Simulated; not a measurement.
## ZrTaC2: the effect of Hubbard term

ZrTaC2:

```
Ta Zr C
1.0
     1.61628    0.93316    5.30647
    -1.61628    0.93316    5.30647
     0.00000   -1.86631    5.30647
Ta Zr C
1 1 2
Direct
  0.50000 0.50000 0.50000
  0.00000 0.00000 0.00000
  0.24528 0.24528 0.24528
  0.75472 0.75472 0.75472
```

The cell comes from a database or a generator and needn't be the stable form of this composition.

Alike in all runs:

| Quantity | Value |
| --- | --- |
| Program | unnamed code |
| Task | projected density of states |
| Functional | PBEsol |
| Potentials or basis | built-in PAW |
| Cutoff | 420 eV (not typed: the program's choice for these potentials) |
| k mesh | 10 × 10 × 10 |
| Occupations | fermi-dirac, width 0.05 eV |
| Spin | no spin polarisation |
| Hubbard projectors | ortho-atomic (the default) |
| Double counting | fll (the default) |

```csv
Hubbard term,pressure (GPa)
none,-6.1
"Ta d U = 1 eV, Zr d U = 1 eV",-5.1
"Ta d U = 2 eV, Zr d U = 2 eV",-4.0
"Ta d U = 3 eV, Zr d U = 3 eV",-2.9
"Ta d U = 4 eV, Zr d U = 4 eV",-1.7
"Ta d U = 5 eV, Zr d U = 5 eV",-0.4
"Ta d U = 6 eV, Zr d U = 6 eV",?
"Ta d U = 8 eV, Zr d U = 8 eV",4.1
```

Task: What does the run with Hubbard term Ta d U = 6 eV, Zr d U = 6 eV give?

Result: Pressure 1.0 GPa.

Worked out: A parabola through the other rows of the pressure, of slope 1.44 GPa per eV there, gives 1.0 GPa, against the run's 1.0.

Caveats: the PAW data sets come from PBE, with cores solved anew for the run's functional, which leaves a small shift of forces and pressure; the density of states is complete only up to the lowest level of the last band computed; U without spin polarisation on a metal has little footing (some runs); the U is typed as a test and isn't derived for this compound (some runs).

Cost: 7 timed runs behind this (inputs of 4 atoms) needed 12 to 18 s of wall time each (median 17 s), on 2 threads of Arm Neoverse V1. Launch command: `dft run input.yaml --threads 2 --pin off --max-ram 5632MiB --backend cpu --events-out ev --progress --plain --runs-dir out`. The hosts were shared with other jobs. The program was a development build.
